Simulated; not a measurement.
# LuNb3Si3: one candidate of a structure search, part 2 of 3

Where does this trial cell of LuNb3Si3 go when cell and atoms are let free?

DFT PBE, scalar-relativistic, plane waves, PAW.

## 4. Spin check on a coarse mesh

File input.yaml:

```yaml
crystal:
  lattice:
    - [5.3024075108, 0.0, 0.0]
    - [0.0, 5.3024075108, 0.0]
    - [0.0, 0.0, 5.3024075108]
  atoms:
    - { symbol: Lu, position: [0.5, 0.5, 0.5] }
    - { symbol: Nb, position: [0.5, 0.0, 0.5], spin: 1.0 }
    - { symbol: Nb, position: [0.5, 0.5, 0.0], spin: 1.0 }
    - { symbol: Nb, position: [0.0, 0.5, 0.5], spin: 1.0 }
    - { symbol: Si, position: [0.0, 0.5, 0.0] }
    - { symbol: Si, position: [0.0, 0.0, 0.5] }
    - { symbol: Si, position: [0.5, 0.0, 0.0] }
basis:
  ecutwfc: 420
kpoints:
  mp_grid: { grid: [4, 4, 4] }
hamiltonian:
  xc: pbe
scf:
  occupations: { method: gaussian, width: 0.1 }
  lower_state_search: "off"
output:
  forces: true
  stress: true
  eigenvalues: true
  populations: true
magnetization:
  spin_polarized: true
```

Command:

```sh
dft run input.yaml --threads 1 --pin off --max-ram 2560MiB --backend cpu --events-out ev --progress --plain --runs-dir out
```

Log, shortened:

```text
[...]
SCF converged after 20 iterations
Magnetization: 0.0000 μB (38.0000 up, 38.0000 down)
Absolute magnetization: 0.0000 μB (∫|ρ↑−ρ↓|, with the PAW one-centre terms)
Spin contamination: 0.0000 ħ² per cell (⟨S²⟩ above its minimum at these occupations)
[...]
        0.000000       0.000000       0.025850
  P = ⅓ Tr σ = 0.0258 GPa (0.258 kbar)
--- Band table (eV; the first three rows and the last of 20) ---
[...]
--- Löwdin populations: 7 sites ---
  site symbol       q [e]    m [muB]
     0     Lu     25.1194    -0.0000
     1     Nb     12.8970     0.0000
     2     Nb     12.8970     0.0000
     3     Nb     12.8970     0.0000
     4     Si      3.9765    -0.0000
     5     Si      3.9765    -0.0000
     6     Si      3.9765    -0.0000
  spilling = 0.003425 (of n_electrons = 76.000000)
```

Run time: 44 s. Hardware: 1 thread of Arm Neoverse N1, shared host; peak memory 0.47 GiB.

Per atom:

```
atom  Löwdin electrons
 Lu1             25.12
 Nb2             12.90
 Nb3             12.90
 Nb4             12.90
 Si5              3.98
 Si6              3.98
 Si7              3.98
```

The Löwdin counts miss 0.26 of the 76 electrons, which the atomic orbitals do not span, so they are no charges.

The same cell is solved with trial moments on Nb. The largest site moment that stays is 0.00 μB and the cell's total 0.00 μB. The workflow keeps spin only above 0.25 μB on a site, so the next run goes without spin.

[end of part 2 of 3]
